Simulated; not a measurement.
# CH3F2OSc: a spread of methods and bases, part 2 of 2

Gaussian basis; the settings change from run to run. The steps go on from the part before.

## Step 7: r2SCAN50/ANO-RCC-VTZP

This run has finite nuclei, D3(BJ) dispersion.

Input file in.yaml:

```yaml
crystal:
  periodic: [false, false, false]
  atoms:
    - {symbol: C, position_ang: [-0.838143, -0.563263, 1.073114]}
    - {symbol: O, position_ang: [-0.043968, -0.042305, 0.059931]}
    - {symbol: Sc, position_ang: [1.005220, 0.671059, -1.282796]}
    - {symbol: F, position_ang: [1.161649, -0.206192, -2.905787]}
    - {symbol: F, position_ang: [1.890799, 2.275091, -1.017191]}
    - {symbol: H, position_ang: [-1.171408, 0.227127, 1.755086]}
    - {symbol: H, position_ang: [-1.723858, -1.058542, 0.659477]}
    - {symbol: H, position_ang: [-0.280280, -1.302974, 1.658176]}
basis:
  gaussian: {orbitals: ANO-RCC-VTZP, nuclear_model: gaussian}
hamiltonian: {xc: {name: r2SCAN50}, dispersion: d3bj}
output: {forces: true}
```

The run is started by

```sh
$ dft run in.yaml --threads 4 --pin off --events-out ev --progress --plain --max-ram 10444MiB
```

The log of the run, cut to the lines that bear on the results:

```text
Warning: the engine holds no damping parameters fitted to this dispersion correction and functional, so the run takes those fitted to r2scan50 beside the three-body term, which d3bj leaves out (hamiltonian.dispersion, under Limitations)
Functional definition: r2SCAN50
  name "r2SCAN50"
  cite "Bursch, Neugebauer, Ehlert & Grimme, J. Chem. Phys. 156, 134105 (2022) doi:10.1063/5.0086040"
  cite "Furness, Kaplan, Ning, Perdew & Sun, J. Phys. Chem. Lett. 11, 8208 (2020) doi:10.1021/acs.jpclett.0c02405"
  cite "Furness, Kaplan, Ning, Perdew & Sun, J. Phys. Chem. Lett. 11, 9248 (2020) doi:10.1021/acs.jpclett.0c03077"
  parent r2scan
[...]
1863 factors; their error is unknown
[...]
mean field -29372.65851398 eV, -1079.4252908859 hartree, gradient 7.8e-5 eV, S^2 0.000000; 0 other end points of the search recorded, 0 dependent functions left out
[...]
reference -29372.65853631 eV, -1079.4252917062 hartree; 28, 28 occupied and 193, 193 virtual orbitals, 1863 factors
Total energy: -29372.70127061 eV, -1079.4268621629 hartree
Relativity: scalar
Atom 0 at    -0.838143    -0.563263     1.073114 Å, force     0.053064     0.010597    -0.045552 eV/Å
Atom 1 at    -0.043968    -0.042305     0.059931 Å, force    -0.123694    -0.066677     0.149352 eV/Å
Atom 2 at     1.005220     0.671059    -1.282796 Å, force     0.011387     0.014302    -0.025208 eV/Å
Atom 3 at     1.161649    -0.206192    -2.905787 Å, force    -0.027632     0.172699     0.315403 eV/Å
Atom 4 at     1.890799     2.275091    -1.017191 Å, force    -0.170050    -0.312595    -0.054531 eV/Å
Atom 5 at    -1.171408     0.227127     1.755086 Å, force     0.123816    -0.260239    -0.253890 eV/Å
Atom 6 at    -1.723858    -1.058542     0.659477 Å, force     0.314050     0.184073     0.123563 eV/Å
Atom 7 at    -0.280280    -1.302974     1.658176 Å, force    -0.180941     0.257841    -0.209139 eV/Å
Dipole moment:    -0.290103    -0.206478     0.387768 e Å
```

It took 12 s on 4 threads of Arm Neoverse V2, shared host; peak memory 0.96 GiB.

Largest force 0.384 eV/Å, dipole 2.53 D.

## Step 8: r2SCAN/def2-TZVPD

Options: multiplicity 3, atoms shaken by 0.03 Å, D4 dispersion.

Input file in.yaml:

```yaml
crystal:
  periodic: [false, false, false]
  atoms:
    - {symbol: C, position_ang: [-0.875124, -0.550327, 1.087457]}
    - {symbol: O, position_ang: [-0.009291, -0.009582, 0.062031]}
    - {symbol: Sc, position_ang: [1.003894, 0.750386, -1.295296]}
    - {symbol: F, position_ang: [1.164879, -0.208392, -2.903254]}
    - {symbol: F, position_ang: [1.885972, 2.257193, -0.995930]}
    - {symbol: H, position_ang: [-1.168060, 0.238201, 1.762697]}
    - {symbol: H, position_ang: [-1.697799, -1.074772, 0.702737]}
    - {symbol: H, position_ang: [-0.268174, -1.323979, 1.694908]}
basis:
  gaussian: {orbitals: def2-TZVPD}
magnetization: {spin_polarized: true, initial_magnetization: 2}
hamiltonian: {xc: {name: r2SCAN}, dispersion: d4}
```

The command is unchanged.

The log of the run, cut to the lines that bear on the results:

```text
Functional definition: r2SCAN
  name "r2SCAN"
  cite "Furness, Kaplan, Ning, Perdew & Sun, J. Phys. Chem. Lett. 11, 8208 (2020) doi:10.1021/acs.jpclett.0c02405"
  cite "Furness, Kaplan, Ning, Perdew & Sun, J. Phys. Chem. Lett. 11, 9248 (2020) doi:10.1021/acs.jpclett.0c03077"
  parent r2scan
[...]
1376 factors; their error is unknown
[...]
mean field -29266.92758859 eV, -1075.5397510447 hartree, gradient 6.9e-6 eV, S^2 2.005859; 10 other end points of the search recorded, 0 dependent functions left out
reference -29266.92762519 eV, -1075.5397523898 hartree; 29, 27 occupied and 203, 205 virtual orbitals, 1376 factors
Total energy: -29266.95693519 eV, -1075.5408295123 hartree
```

Wall time 56 s (4 threads of Arm Neoverse V2, shared host); peak memory 0.89 GiB.

⟨S²⟩ 2.006.

## Step 9: rPW86-PBE/6-31G*

Options: D4 dispersion, high accuracy.

Input file in.yaml:

```yaml
crystal:
  periodic: [false, false, false]
  atoms:
    - {symbol: C, position_ang: [-0.838143, -0.563263, 1.073114]}
    - {symbol: O, position_ang: [-0.043968, -0.042305, 0.059931]}
    - {symbol: Sc, position_ang: [1.005220, 0.671059, -1.282796]}
    - {symbol: F, position_ang: [1.161649, -0.206192, -2.905787]}
    - {symbol: F, position_ang: [1.890799, 2.275091, -1.017191]}
    - {symbol: H, position_ang: [-1.171408, 0.227127, 1.755086]}
    - {symbol: H, position_ang: [-1.723858, -1.058542, 0.659477]}
    - {symbol: H, position_ang: [-0.280280, -1.302974, 1.658176]}
basis:
  gaussian: {orbitals: "6-31G*"}
hamiltonian: {xc: {name: rPW86-PBE}, dispersion: d4}
accuracy: high
```

The command is unchanged.

The log of the run:

```text
Functional definition: rPW86-PBE
  name "rPW86-PBE"
  cite "Murray, Lee & Langreth, J. Chem. Theory Comput. 5, 2754 (2009) doi:10.1021/ct900365q"
  cite "Perdew, Burke & Ernzerhof, Phys. Rev. Lett. 77, 3865 (1996) doi:10.1103/PhysRevLett.77.3865"
  parent pbe
  exchange = rpw86_x
  correlation = pbe_c
2185 factors; integrals over basis functions are off by at most 6.5e-9 eV
mean field evaluation 1: about -29286.9341 eV, gradient 8.5e1 eV
mean field evaluation 2: about -28936.7118 eV, gradient 4.4e2 eV
mean field evaluation 4: about -29298.9336 eV, gradient 2.0e1 eV
mean field evaluation 8: about -29299.7844 eV, gradient 4.4e-1 eV
mean field evaluation 16: about -29299.7789 eV, gradient 1.9e-4 eV
mean field -29299.77886955 eV, -1076.7470133527 hartree, gradient 1.6e-8 eV, S^2 0.000000; 0 other end points of the search recorded, 0 dependent functions left out
reference -29299.77888605 eV, -1076.7470139589 hartree; 28, 28 occupied and 74, 74 virtual orbitals, 2185 factors
Total energy: -29299.91098317 eV, -1076.7518684386 hartree
```

Wall time 6 s (4 threads of Arm Neoverse V2, shared host); peak memory 0.47 GiB.

## Step 10: wPBEh/cc-pVTZ

Options: unrestricted orbitals, high accuracy, the search for lower states set to light.

in.yaml, as its differences from that of step 9:

```diff
@@ -12,4 +12,7 @@
 basis:
-  gaussian: {orbitals: "6-31G*"}
-hamiltonian: {xc: {name: rPW86-PBE}, dispersion: d4}
+  gaussian: {orbitals: cc-pVTZ}
+magnetization: {spin_polarized: true, initial_magnetization: 0}
+hamiltonian: {xc: {name: wPBEh}}
 accuracy: high
+scf: {lower_state_search: light}
+output: {forces: true}
```

Same command.

The log of the run, cut to the lines that bear on the results:

```text
Functional definition: wPBEh
  name "wPBEh"
  cite "Heyd, Scuseria & Ernzerhof, J. Chem. Phys. 118, 8207 (2003) doi:10.1063/1.1564060"
  cite "Krukau, Vydrov, Izmaylov & Scuseria, J. Chem. Phys. 125, 224106 (2006) doi:10.1063/1.2404663"
  cite "Heyd & Scuseria, J. Chem. Phys. 120, 7274 (2004) doi:10.1063/1.1668634"
  cite "Ernzerhof & Perdew, J. Chem. Phys. 109, 3313 (1998) doi:10.1063/1.476928"
  cite "Perdew, Burke & Ernzerhof, Phys. Rev. Lett. 77, 3865 (1996) doi:10.1103/PhysRevLett.77.3865"
  parent pbe
[...]
4001 factors; integrals over basis functions are off by at most 9.4e-9 eV
146 factors; integrals over basis functions are off by at most 5.5e-10 eV
[...]
mean field -29264.14675727 eV, -1075.4375573785 hartree, gradient 6.5e-8 eV, S^2 0.000000; 0 other end points of the search recorded, 0 dependent functions left out
[...]
reference -29264.14676333 eV, -1075.4375576013 hartree; 28, 28 occupied and 202, 202 virtual orbitals, 4001 factors
Total energy: -29264.14676333 eV, -1075.4375576013 hartree
Atom 0 at    -0.838143    -0.563263     1.073114 Å, force    -0.041083    -0.030049     0.055552 eV/Å
Atom 1 at    -0.043968    -0.042305     0.059931 Å, force    -0.004725    -0.003073     0.005954 eV/Å
Atom 2 at     1.005220     0.671059    -1.282796 Å, force     0.029069     0.021977    -0.040863 eV/Å
Atom 3 at     1.161649    -0.206192    -2.905787 Å, force    -0.000031    -0.015000    -0.019069 eV/Å
Atom 4 at     1.890799     2.275091    -1.017191 Å, force     0.010618     0.020605     0.007483 eV/Å
Atom 5 at    -1.171408     0.227127     1.755086 Å, force     0.004786    -0.032104    -0.017599 eV/Å
Atom 6 at    -1.723858    -1.058542     0.659477 Å, force     0.026460     0.016082     0.021096 eV/Å
Atom 7 at    -0.280280    -1.302974     1.658176 Å, force    -0.025095     0.021562    -0.012553 eV/Å
Dipole moment:    -0.286357    -0.204001     0.382523 e Å
```

Wall time 24 s (4 threads of Arm Neoverse V2, shared host); peak memory 1.9 GiB.

Largest force 0.075 eV/Å, dipole 2.50 D, ⟨S²⟩ 0.000.

## Step 11: The runs in one table

| level | charge | multiplicity | geometry | functions | energy (eV) | time |
| --- | --- | --- | --- | --- | --- | --- |
| PBE/def2-mTZVP | 0 | 1 | relaxed | 123 | -29261.485 | 1.2 s |
| LC-wPBE/6-31G* | -1 | 2 | relaxed | 102 | -29261.425 | 2.7 s |
| B97/def2-SVP | 1 | 2 | scaled | 102 | -29247.514 | 12 s |
| PBEsol/cc-pVTZ | 0 | 1 | shaken | 230 | -29210.197 | 1.9 s |
| PBE/def2-TZVPD | -1 | 2 | scaled | 232 | -29262.689 | 7.5 s |
| r2SCAN50/ANO-RCC-VTZP | 0 | 1 | relaxed | 221 | -29372.701 | 12 s |
| r2SCAN/def2-TZVPD | 0 | 3 | shaken | 232 | -29266.957 | 56 s |
| rPW86-PBE/6-31G* | 0 | 1 | relaxed | 102 | -29299.911 | 6 s |
| wPBEh/cc-pVTZ | 0 | 1 | relaxed | 230 | -29264.147 | 24 s |

## Step 12: Results

The summary covers parts 1 to 2.

```
                                         quantity                    value
                                             runs                        9
                                         quickest    PBE/def2-mTZVP, 1.2 s
                                          slowest  r2SCAN/def2-TZVPD, 56 s
spread of total energies, same state and geometry                 111.2 eV
                  dipole, same state and geometry           2.50 to 2.55 D
```

In words: r2SCAN/def2-TZVPD took 45 times as long as PBE/def2-mTZVP. The jobs differ in tasks and options as well as level. Total energies at one charge and spin differ by 111 eV between levels, so only differences within one level mean anything. Some of these runs are scalar-relativistic and others not, which shifts the totals of all-electron atoms past neon by several eV an atom and more; core potentials, where a basis has them, take the core out of the total altogether. At the PBE0-D4/def2-TZVP geometry and in the same state, the sound runs without point charges leave forces up to 0.46 eV/Å (PBE/def2-mTZVP). At that geometry and state the dipole changes by 2 % between the lowest and highest value.
